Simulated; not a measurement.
# C₅H₁₃In: single points with varied inputs

Aim: run C₅H₁₃In under a spread of inputs, and see what each costs and gives.

Method: the settings change from run to run; program: unnamed code, Gaussian basis.

### 1 The molecule

The geometry comes from an earlier relaxation with PBE0-D4 in a triple-zeta def2 set; it is a stationary point, not always the lowest conformer. In takes a core potential in def2 sets; no spin-orbit term is included.

19 atoms, charge 0, spin multiplicity 1.

Atoms are counted from 1 here; the program's logs count them from 0.

Bond lengths: C1–C2 1.523 Å, C1–H7 1.093 Å, C1–H8 1.096 Å, C1–H9 1.093 Å, C2–In3 2.173 Å, C2–H10 1.095 Å, C2–H11 1.096 Å, In3–C4 2.188 Å, In3–H12 1.745 Å, C4–C5 1.522 Å, C4–C6 1.524 Å, C4–H13 1.098 Å, C5–H14 1.092 Å, C5–H15 1.095 Å, C5–H16 1.098 Å, C6–H17 1.093 Å, C6–H18 1.095 Å, C6–H19 1.098 Å. Angles: C2–C1–H7 111.9°, C2–C1–H8 111.8°, C2–C1–H9 111.9°, H7–C1–H8 107.1°, H7–C1–H9 106.8°, H8–C1–H9 106.9°, C1–C2–In3 117.0°, C1–C2–H10 110.9°, C1–C2–H11 110.7°, In3–C2–H10 106.3°, In3–C2–H11 106.0°, H10–C2–H11 105.2°, C2–In3–C4 124.6°, C2–In3–H12 118.2°, C4–In3–H12 117.2°, In3–C4–C5 113.9°, In3–C4–C6 111.0°, In3–C4–H13 103.7° and more.

As a file:

```xyz
19
charge 0, multiplicity 1
C     1.04414   -1.62699   -1.89953
C     1.83935   -1.52799   -0.60491
In    1.20259   -0.02530    0.83053
C    -0.58156    1.22287    0.61426
C    -1.53510    0.75323   -0.47547
C    -1.29766    1.38600    1.94941
H    -0.00728   -1.86173   -1.71605
H     1.43755   -2.40711   -2.56083
H     1.06487   -0.69081   -2.46399
H     2.89623   -1.32793   -0.81057
H     1.82741   -2.48335   -0.06857
H     2.17165    0.20882    2.26283
H    -0.18066    2.20301    0.32380
H    -1.05553    0.69971   -1.45562
H    -1.94080   -0.24038   -0.25921
H    -2.39444    1.43127   -0.56610
H    -0.63655    1.76671    2.73223
H    -1.71238    0.43705    2.30594
H    -2.14183    2.08291    1.86187
```

### 2 B3LYP/def2-mTZVPP

Set apart from the defaults: atoms shaken by 0.15 Å.

in.yaml reads:

```yaml
crystal:
  periodic: [false, false, false]
  atoms:
    - {symbol: C, position_ang: [0.932394, -1.448917, -2.277140]}
    - {symbol: C, position_ang: [1.990600, -1.443608, -0.683876]}
    - {symbol: In, position_ang: [1.282281, -0.110547, 0.924480]}
    - {symbol: C, position_ang: [-0.598458, 1.242280, 0.498877]}
    - {symbol: C, position_ang: [-1.451973, 0.512543, -0.778446]}
    - {symbol: C, position_ang: [-1.271952, 1.631108, 1.686923]}
    - {symbol: H, position_ang: [0.261856, -1.902616, -1.673268]}
    - {symbol: H, position_ang: [1.600470, -2.350103, -2.441519]}
    - {symbol: H, position_ang: [0.987318, -0.684500, -2.508832]}
    - {symbol: H, position_ang: [2.905780, -1.144218, -0.877304]}
    - {symbol: H, position_ang: [1.826307, -2.612117, -0.157320]}
    - {symbol: H, position_ang: [2.365816, 0.333691, 2.245405]}
    - {symbol: H, position_ang: [-0.038990, 2.267059, -0.032698]}
    - {symbol: H, position_ang: [-0.825352, 0.818715, -1.464811]}
    - {symbol: H, position_ang: [-2.007900, -0.205407, -0.409251]}
    - {symbol: H, position_ang: [-2.438693, 1.306730, -0.429983]}
    - {symbol: H, position_ang: [-0.489076, 1.671338, 2.728820]}
    - {symbol: H, position_ang: [-1.629361, 0.499088, 2.269071]}
    - {symbol: H, position_ang: [-2.012281, 2.070295, 1.943637]}
basis:
  gaussian: {orbitals: def2-mTZVPP}
hamiltonian: {xc: {name: B3LYP}}
output: {forces: true}
```

Run with:

```bash
dft run in.yaml --threads 2 --pin off --events-out ev --progress --plain --max-ram 22528MiB --backend cpu
```

Output:

```text
Functional definition: B3LYP
  name "B3LYP"
  cite "Stephens, Devlin, Chabalowski & Frisch, J. Phys. Chem. 98, 11623 (1994) doi:10.1021/j100096a001"
  cite "Becke, Phys. Rev. A 38, 3098 (1988) doi:10.1103/PhysRevA.38.3098"
  cite "Lee, Yang & Parr, Phys. Rev. B 37, 785 (1988) doi:10.1103/PhysRevB.37.785"
  cite "Vosko, Wilk & Nusair, Can. J. Phys. 58, 1200 (1980) doi:10.1139/p80-159"
  parameter a0 = 0.2
  parameter ax = 0.72
  parameter ac = 0.81
  exchange = (1 - a0 - ax)*slater_x + ax*b88_x + a0*exact_x
  correlation = (1 - ac)*vwn_rpa_c + ac*lyp_c
1934 factors; integrals over basis functions are off by at most 1.1e-3 eV
mean field evaluation 1: about -10540.4174 eV, gradient 9.4e1 eV
mean field evaluation 2: about -10451.0977 eV, gradient 1.7e2 eV
mean field evaluation 4: about -10561.7011 eV, gradient 1.8e1 eV
mean field evaluation 8: about -10562.4882 eV, gradient 8.2e-1 eV
mean field evaluation 16: about -10562.7768 eV, gradient 8.3e-4 eV
mean field -10562.77683096 eV, -388.1748888305 hartree, gradient 5.5e-5 eV, S^2 0.000000; 0 other end points of the search recorded, 0 dependent functions left out
the calculation of the forces begins
reference -10562.77719723 eV, -388.1749022908 hartree; 32, 32 occupied and 164, 164 virtual orbitals, 1934 factors
Total energy: -10562.77719723 eV, -388.1749022908 hartree
Atom 0 at     0.932394    -1.448917    -2.277140 Å, force     4.187350   -24.661798    10.570012 eV/Å
Atom 1 at     1.990600    -1.443608    -0.683876 Å, force    -6.815693    -3.479904     1.552307 eV/Å
Atom 2 at     1.282281    -0.110547     0.924480 Å, force    -0.430014     1.163820    -0.521341 eV/Å
Atom 3 at    -0.598458     1.242280     0.498877 Å, force     3.323352     0.619040    -4.239771 eV/Å
Atom 4 at    -1.451973     0.512543    -0.778446 Å, force    -2.964731     7.940038     7.632987 eV/Å
Atom 5 at    -1.271952     1.631108     1.686923 Å, force     9.643725   -10.396328     5.319516 eV/Å
Atom 6 at     0.261856    -1.902616    -1.673268 Å, force    -3.614924    -0.409648     0.718808 eV/Å
Atom 7 at     1.600470    -2.350103    -2.441519 Å, force    -0.773470     1.664582    -1.931005 eV/Å
Atom 8 at     0.987318    -0.684500    -2.508832 Å, force     1.241558    22.612323    -7.887190 eV/Å
Atom 9 at     2.905780    -1.144218    -0.877304 Å, force     4.834585     0.680562    -1.052439 eV/Å
Atom 10 at     1.826307    -2.612117    -0.157320 Å, force     1.023826     3.276187    -1.883079 eV/Å
Atom 11 at     2.365816     0.333691     2.245405 Å, force    -0.172128    -0.158082     0.075748 eV/Å
Atom 12 at    -0.038990     2.267059    -0.032698 Å, force    -1.492159    -2.680422     1.224381 eV/Å
Atom 13 at    -0.825352     0.818715    -1.464811 Å, force     1.929149     0.314502    -4.659387 eV/Å
Atom 14 at    -2.007900    -0.205407    -0.409251 Å, force    -1.338331    -5.163169     0.605151 eV/Å
Atom 15 at    -2.438693     1.306730    -0.429983 Å, force     2.217972    -1.304622    -2.623265 eV/Å
Atom 16 at    -0.489076     1.671338     2.728820 Å, force    -1.739208     0.923968    -3.000303 eV/Å
Atom 17 at    -1.629361     0.499088     2.269071 Å, force     0.302352     2.331719    -1.703107 eV/Å
Atom 18 at    -2.012281     2.070295     1.943637 Å, force    -9.363211     6.727231     1.801976 eV/Å
Dipole moment:    -0.028620    -0.170681     0.040643 e Å
```

It took 9.5 s on 2 threads of AMD EPYC 7R13, shared host.

Largest force 27.156 eV/Å, dipole 0.85 D.

### 3 wB97X-V/STO-3G

This run has multiplicity 3.

in.yaml reads:

```yaml
crystal:
  periodic: [false, false, false]
  atoms:
    - {symbol: C, position_ang: [1.044137, -1.626989, -1.899533]}
    - {symbol: C, position_ang: [1.839352, -1.527994, -0.604913]}
    - {symbol: In, position_ang: [1.202590, -0.025296, 0.830528]}
    - {symbol: C, position_ang: [-0.581563, 1.222865, 0.614261]}
    - {symbol: C, position_ang: [-1.535095, 0.753227, -0.475472]}
    - {symbol: C, position_ang: [-1.297661, 1.385996, 1.949406]}
    - {symbol: H, position_ang: [-0.007279, -1.861726, -1.716053]}
    - {symbol: H, position_ang: [1.437552, -2.407108, -2.560831]}
    - {symbol: H, position_ang: [1.064868, -0.690814, -2.463989]}
    - {symbol: H, position_ang: [2.896233, -1.327933, -0.810570]}
    - {symbol: H, position_ang: [1.827410, -2.483351, -0.068571]}
    - {symbol: H, position_ang: [2.171648, 0.208817, 2.262827]}
    - {symbol: H, position_ang: [-0.180664, 2.203014, 0.323803]}
    - {symbol: H, position_ang: [-1.055533, 0.699713, -1.455615]}
    - {symbol: H, position_ang: [-1.940802, -0.240379, -0.259214]}
    - {symbol: H, position_ang: [-2.394438, 1.431271, -0.566103]}
    - {symbol: H, position_ang: [-0.636551, 1.766714, 2.732231]}
    - {symbol: H, position_ang: [-1.712383, 0.437047, 2.305944]}
    - {symbol: H, position_ang: [-2.141829, 2.082908, 1.861866]}
basis:
  gaussian: {orbitals: STO-3G}
magnetization: {spin_polarized: true, initial_magnetization: 2}
hamiltonian: {xc: {name: wB97X-V}}
output: {forces: true}
```

Same command.

Output:

```text
Functional definition: wB97X-V
  name "wB97X-V"
  cite "Mardirossian & Head-Gordon, Phys. Chem. Chem. Phys. 16, 9904 (2014) doi:10.1039/C3CP54374A"
  cite "Becke, J. Chem. Phys. 107, 8554 (1997) doi:10.1063/1.475007"
  cite "Vydrov & Van Voorhis, J. Chem. Phys. 133, 244103 (2010) doi:10.1063/1.3521275"
  parameter omega = 0.3/bohr
  parameter cx = 0.167
  parameter cx1 = 0.603
  parameter cx2 = 1.194
  parameter css0 = 0.556
  parameter css1 = -0.257
  parameter cos0 = 1.219
  parameter cos1 = -1.850
  parameter b = 6.0
  parameter c = 0.01
  exchange = spin_sum(e_x_unif_sr(omega)*poly(b97_u_x, 1 - cx, cx1, cx2)) + cx*exact_x_sr(omega) + exact_x_lr(omega)
  correlation = spin_sum(e_c_pw_same_spin*poly(b97_u_same, css0, css1))
      + integral(e_c_pw_opposite_spin*poly(b97_u_opposite, cos0, cos1)) + vv10(b, c)
905 factors; integrals over basis functions are off by at most 9.3e-5 eV
282 factors; integrals over basis functions are off by at most 1.2e-6 eV
mean field evaluation 1: about -160012.7853 eV, gradient 1.0e1 eV
mean field evaluation 2: about -160013.6712 eV, gradient 5.2e0 eV
mean field evaluation 4: about -160013.8586 eV, gradient 4.5e-1 eV
mean field evaluation 8: about -160013.7365 eV, gradient 7.3e-2 eV
mean field evaluation 16: about -160013.7394 eV, gradient 1.3e-2 eV
mean field evaluation 32: about -160013.7394 eV, gradient 1.3e-5 eV
mean field -160013.73941468 eV, -5880.3964622813 hartree, gradient 1.3e-5 eV, S^2 2.005956; 2 other end points of the search recorded, 0 dependent functions left out
the calculation of the forces begins
reference -160013.73941321 eV, -5880.3964622273 hartree; 47, 45 occupied and 18, 20 virtual orbitals, 905 factors
Total energy: -160013.73941321 eV, -5880.3964622273 hartree
Atom 0 at     1.044137    -1.626989    -1.899533 Å, force    -0.199977    -0.185239    -0.673287 eV/Å
Atom 1 at     1.839352    -1.527994    -0.604913 Å, force    -0.916833     1.263165     1.213682 eV/Å
Atom 2 at     1.202590    -0.025296     0.830528 Å, force     1.668786    -0.281662     1.445646 eV/Å
Atom 3 at    -0.581563     1.222865     0.614261 Å, force     1.112746    -0.259112    -0.427411 eV/Å
Atom 4 at    -1.535095     0.753227    -0.475472 Å, force    -0.432270    -0.644315    -0.598656 eV/Å
Atom 5 at    -1.297661     1.385996     1.949406 Å, force    -0.204381    -0.415743     0.976755 eV/Å
Atom 6 at    -0.007279    -1.861726    -1.716053 Å, force    -0.244000    -0.115910     0.146915 eV/Å
Atom 7 at     1.437552    -2.407108    -2.560831 Å, force     0.109626    -0.212459    -0.147495 eV/Å
Atom 8 at     1.064868    -0.690814    -2.463989 Å, force     0.102648     0.258439    -0.082566 eV/Å
Atom 9 at     2.896233    -1.327933    -0.810570 Å, force     0.164920     0.293892    -0.166184 eV/Å
Atom 10 at     1.827410    -2.483351    -0.068571 Å, force    -0.230975    -0.227335     0.030064 eV/Å
Atom 11 at     2.171648     0.208817     2.262827 Å, force    -1.527495     0.120413    -1.503760 eV/Å
Atom 12 at    -0.180664     2.203014     0.323803 Å, force     0.332849     0.180906    -0.109757 eV/Å
Atom 13 at    -1.055533     0.699713    -1.455615 Å, force     0.222526     0.063742    -0.216625 eV/Å
Atom 14 at    -1.940802    -0.240379    -0.259214 Å, force    -0.048950    -0.198354     0.136267 eV/Å
Atom 15 at    -2.394438     1.431271    -0.566103 Å, force    -0.040477     0.232277     0.085037 eV/Å
Atom 16 at    -0.636551     1.766714     2.732231 Å, force     0.228377     0.132861     0.118904 eV/Å
Atom 17 at    -1.712383     0.437047     2.305944 Å, force    -0.041311    -0.213248    -0.002078 eV/Å
Atom 18 at    -2.141829     2.082908     1.861866 Å, force    -0.055809     0.207682    -0.225451 eV/Å
Dipole moment:    -0.414728     0.189417    -0.137120 e Å
```

Wall time 26 s (2 threads of AMD EPYC 7R13, shared host).

Largest force 2.226 eV/Å, dipole 2.29 D, ⟨S²⟩ 2.006.

### 4 B3LYP5/def2-mTZVPP

This run has charge +1, multiplicity 2, coordinates scaled by 1.05, a grid of angular degree 11.

in.yaml reads:

```yaml
crystal:
  periodic: [false, false, false]
  atoms:
    - {symbol: C, position_ang: [1.096344, -1.708338, -1.994510]}
    - {symbol: C, position_ang: [1.931319, -1.604393, -0.635159]}
    - {symbol: In, position_ang: [1.262720, -0.026561, 0.872054]}
    - {symbol: C, position_ang: [-0.610641, 1.284009, 0.644974]}
    - {symbol: C, position_ang: [-1.611850, 0.790888, -0.499246]}
    - {symbol: C, position_ang: [-1.362545, 1.455295, 2.046877]}
    - {symbol: H, position_ang: [-0.007643, -1.954813, -1.801856]}
    - {symbol: H, position_ang: [1.509430, -2.527464, -2.688872]}
    - {symbol: H, position_ang: [1.118112, -0.725355, -2.587189]}
    - {symbol: H, position_ang: [3.041044, -1.394330, -0.851099]}
    - {symbol: H, position_ang: [1.918780, -2.607519, -0.072000]}
    - {symbol: H, position_ang: [2.280230, 0.219258, 2.375968]}
    - {symbol: H, position_ang: [-0.189698, 2.313165, 0.339993]}
    - {symbol: H, position_ang: [-1.108309, 0.734698, -1.528396]}
    - {symbol: H, position_ang: [-2.037842, -0.252398, -0.272175]}
    - {symbol: H, position_ang: [-2.514160, 1.502834, -0.594408]}
    - {symbol: H, position_ang: [-0.668379, 1.855050, 2.868843]}
    - {symbol: H, position_ang: [-1.798002, 0.458899, 2.421241]}
    - {symbol: H, position_ang: [-2.248921, 2.187053, 1.954959]}
basis:
  gaussian: {orbitals: def2-mTZVPP, final_grid: {core_spheres: 5, valence_spheres: 4, degree: 11}}
total_charge: 1
magnetization: {spin_polarized: true, initial_magnetization: 1}
hamiltonian: {xc: {name: B3LYP5}}
output: {forces: true}
```

The command is unchanged.

Output:

```text
Functional definition: B3LYP5
  name "B3LYP5"
  cite "Stephens, Devlin, Chabalowski & Frisch, J. Phys. Chem. 98, 11623 (1994) doi:10.1021/j100096a001"
  cite "Becke, Phys. Rev. A 38, 3098 (1988) doi:10.1103/PhysRevA.38.3098"
  cite "Lee, Yang & Parr, Phys. Rev. B 37, 785 (1988) doi:10.1103/PhysRevB.37.785"
  cite "Vosko, Wilk & Nusair, Can. J. Phys. 58, 1200 (1980) doi:10.1139/p80-159"
  parameter a0 = 0.2
  parameter ax = 0.72
  parameter ac = 0.81
  exchange = (1 - a0 - ax)*slater_x + ax*b88_x + a0*exact_x
  correlation = (1 - ac)*vwn5_c + ac*lyp_c
1940 factors; integrals over basis functions are off by at most 1.3e-3 eV
mean field evaluation 1: about -10526.4492 eV, gradient 7.7e1 eV
mean field evaluation 2: about -10366.4113 eV, gradient 1.6e2 eV
mean field evaluation 4: about -10552.0996 eV, gradient 3.3e1 eV
mean field evaluation 8: about -10558.8461 eV, gradient 7.3e-1 eV
mean field evaluation 16: about -10559.0674 eV, gradient 4.8e-2 eV
mean field evaluation 32: about -10559.0674 eV, gradient 1.7e-5 eV
mean field -10559.06742189 eV, -388.0385705614 hartree, gradient 1.7e-5 eV, S^2 0.771360; 3 other end points of the search recorded, 0 dependent functions left out
the calculation of the forces begins
reference -10559.06766439 eV, -388.0385794731 hartree; 32, 31 occupied and 164, 165 virtual orbitals, 1940 factors
Total energy: -10559.06766439 eV, -388.0385794731 hartree
Atom 0 at     1.096344    -1.708338    -1.994510 Å, force    -0.420849     0.460141     0.035103 eV/Å
Atom 1 at     1.931319    -1.604393    -0.635159 Å, force     0.413216    -1.878907    -2.106498 eV/Å
Atom 2 at     1.262720    -0.026561     0.872054 Å, force     1.363788    -0.178568     1.352863 eV/Å
Atom 3 at    -0.610641     1.284009     0.644974 Å, force    -3.510472     2.237679    -0.665552 eV/Å
Atom 4 at    -1.611850     0.790888    -0.499246 Å, force     0.366187    -0.795050    -0.279493 eV/Å
Atom 5 at    -1.362545     1.455295     2.046877 Å, force     0.672246    -0.783349     0.736475 eV/Å
Atom 6 at    -0.007643    -1.954813    -1.801856 Å, force     1.561089     0.251104    -0.164388 eV/Å
Atom 7 at     1.509430    -2.527464    -2.688872 Å, force    -0.365030     1.028098     1.107416 eV/Å
Atom 8 at     1.118112    -0.725355    -2.587189 Å, force     0.146538    -1.356588     0.823687 eV/Å
Atom 9 at     3.041044    -1.394330    -0.851099 Å, force    -1.498878     0.285799     0.492465 eV/Å
Atom 10 at     1.918780    -2.607519    -0.072000 Å, force    -0.316592     1.528247    -0.345179 eV/Å
Atom 11 at     2.280230     0.219258     2.375968 Å, force    -0.661060    -0.031909    -0.799442 eV/Å
Atom 12 at    -0.189698     2.313165     0.339993 Å, force     0.073233    -1.656318     0.307745 eV/Å
Atom 13 at    -1.108309     0.734698    -1.528396 Å, force    -0.704638     0.234510     1.467947 eV/Å
Atom 14 at    -2.037842    -0.252398    -0.272175 Å, force     0.577338     1.517068    -0.242757 eV/Å
Atom 15 at    -2.514160     1.502834    -0.594408 Å, force     1.385821    -0.852467     0.339960 eV/Å
Atom 16 at    -0.668379     1.855050     2.868843 Å, force    -0.960059    -0.530082    -1.239554 eV/Å
Atom 17 at    -1.798002     0.458899     2.421241 Å, force     0.522560     1.427214    -0.604261 eV/Å
Atom 18 at    -2.248921     2.187053     1.954959 Å, force     1.355560    -0.906626    -0.216535 eV/Å
Dipole moment:    -0.296703     0.045430    -0.256256 e Å
```

Run time: 15 s. Hardware: 2 threads of AMD EPYC 7R13, shared host.

Largest force 4.216 eV/Å, ⟨S²⟩ 0.771.

### 5 BHLYP/ANO-RCC-VTZP

Options: atoms shaken by 0.08 Å, a grid of angular degree 11, D3(BJ) with three-body dispersion, the search for lower states set to off.

in.yaml reads:

```yaml
crystal:
  periodic: [false, false, false]
  atoms:
    - {symbol: C, position_ang: [1.027180, -1.656431, -1.901533]}
    - {symbol: C, position_ang: [1.689530, -1.653247, -0.729796]}
    - {symbol: In, position_ang: [1.251446, -0.108607, 0.678746]}
    - {symbol: C, position_ang: [-0.695722, 1.079103, 0.583075]}
    - {symbol: C, position_ang: [-1.562690, 0.724911, -0.343102]}
    - {symbol: C, position_ang: [-1.424167, 1.492967, 1.966129]}
    - {symbol: H, position_ang: [-0.056185, -1.750424, -1.732426]}
    - {symbol: H, position_ang: [1.360821, -2.405605, -2.590268]}
    - {symbol: H, position_ang: [1.016151, -0.838824, -2.407208]}
    - {symbol: H, position_ang: [2.841515, -1.232656, -0.752765]}
    - {symbol: H, position_ang: [1.812402, -2.432758, 0.032845]}
    - {symbol: H, position_ang: [2.065712, 0.180964, 2.181543]}
    - {symbol: H, position_ang: [-0.275484, 2.160099, 0.338786]}
    - {symbol: H, position_ang: [-1.167323, 0.595831, -1.527066]}
    - {symbol: H, position_ang: [-1.832054, -0.251837, -0.409457]}
    - {symbol: H, position_ang: [-2.294255, 1.489524, -0.370335]}
    - {symbol: H, position_ang: [-0.453862, 1.944074, 2.709290]}
    - {symbol: H, position_ang: [-1.533821, 0.316640, 2.242098]}
    - {symbol: H, position_ang: [-2.235664, 2.044119, 1.841416]}
basis:
  gaussian: {orbitals: ANO-RCC-VTZP, final_grid: {core_spheres: 5, valence_spheres: 4, degree: 11}}
hamiltonian: {xc: {name: BHLYP}, dispersion: d3bjatm}
scf: {lower_state_search: off}
output: {forces: true}
```

Run with:

```bash
dft run in.yaml --threads 2 --pin off --events-out ev --progress --plain --max-ram 22528MiB --backend cuda --devices 0, --max-vram 18GiB
```

Output:

```text
Functional definition: BHLYP
  name "BHLYP"
  cite "Becke, J. Chem. Phys. 98, 1372 (1993) doi:10.1063/1.464304"
  cite "Becke, Phys. Rev. A 38, 3098 (1988) doi:10.1103/PhysRevA.38.3098"
  cite "Lee, Yang & Parr, Phys. Rev. B 37, 785 (1988) doi:10.1103/PhysRevB.37.785"
  parameter a = 0.5
  exchange = (1 - a)*b88_x + a*exact_x
  correlation = lyp_c
these checks for a lower state are left out or cut short: stability, starts, cluster_reference, orbital_swaps, neighbouring_geometries, increment
2888 factors; their error is unknown
mean field evaluation 1: about -165402.6796 eV, gradient 8.4e1 eV
mean field evaluation 2: about -165395.4344 eV, gradient 9.7e1 eV
mean field evaluation 4: about -165419.2077 eV, gradient 4.9e0 eV
mean field evaluation 8: about -165419.2383 eV, gradient 1.2e-1 eV
mean field evaluation 16: about -165419.4583 eV, gradient 9.5e-4 eV
mean field -165419.45827352 eV, -6079.0529662158 hartree, gradient 2.8e-6 eV, S^2 0.000000; 0 other end points of the search recorded, 0 dependent functions left out
the calculation of the forces begins
reference -165419.45861241 eV, -6079.0529786698 hartree; 46, 46 occupied and 354, 354 virtual orbitals, 2888 factors
Total energy: -165420.06267577 eV, -6079.0751775891 hartree
Relativity: scalar
Atom 0 at     1.027180    -1.656431    -1.901533 Å, force    -4.376707    -5.040803    -2.338789 eV/Å
Atom 1 at     1.689530    -1.653247    -0.729796 Å, force     7.227995     2.408225     7.154162 eV/Å
Atom 2 at     1.251446    -0.108607     0.678746 Å, force    -1.782093     0.918571     1.149351 eV/Å
Atom 3 at    -0.695722     1.079103     0.583075 Å, force     7.327882     6.113553     5.991785 eV/Å
Atom 4 at    -1.562690     0.724911    -0.343102 Å, force    -2.543324    -0.623313    -9.350204 eV/Å
Atom 5 at    -1.424167     1.492967     1.966129 Å, force     8.507340    -6.754821     1.577648 eV/Å
Atom 6 at    -0.056185    -1.750424    -1.732426 Å, force     0.252984    -0.735934    -0.232217 eV/Å
Atom 7 at     1.360821    -2.405605    -2.590268 Å, force    -0.164037    -0.701675    -0.540765 eV/Å
Atom 8 at     1.016151    -0.838824    -2.407208 Å, force     0.708144     5.290317    -2.809308 eV/Å
Atom 9 at     2.841515    -1.232656    -0.752765 Å, force    -2.424777    -1.400751    -0.630727 eV/Å
Atom 10 at     1.812402    -2.432758     0.032845 Å, force    -0.551541    -0.408798    -1.233438 eV/Å
Atom 11 at     2.065712     0.180964     2.181543 Å, force     0.276759    -0.013723    -0.140591 eV/Å
Atom 12 at    -0.275484     2.160099     0.338786 Å, force    -0.404651    -2.075336    -0.198680 eV/Å
Atom 13 at    -1.167323     0.595831    -1.527066 Å, force    -0.310128     1.322573     2.737624 eV/Å
Atom 14 at    -1.832054    -0.251837    -0.409457 Å, force    -2.037377    -2.609869     1.126707 eV/Å
Atom 15 at    -2.294255     1.489524    -0.370335 Å, force    -1.770142    -0.185489    -0.670080 eV/Å
Atom 16 at    -0.453862     1.944074     2.709290 Å, force    -3.667183    -1.175056    -2.124852 eV/Å
Atom 17 at    -1.533821     0.316640     2.242098 Å, force    -0.929833     3.397345     0.754754 eV/Å
Atom 18 at    -2.235664     2.044119     1.841416 Å, force    -3.339309     2.274984    -0.222379 eV/Å
Dipole moment:     0.117473    -0.074181    -0.265881 e Å
Checks for a lower state left out: stability, starts, cluster_reference, orbital_swaps, neighbouring_geometries, increment
```

Run time: 10 s. Hardware: 1 × H100 (card shared with other runs) with 2 threads of AMD EPYC 7R13, shared host; peak host memory 1.6 GiB.

Largest force 11.268 eV/Å, dipole 1.44 D.

(Continued in part 2 of 2.)
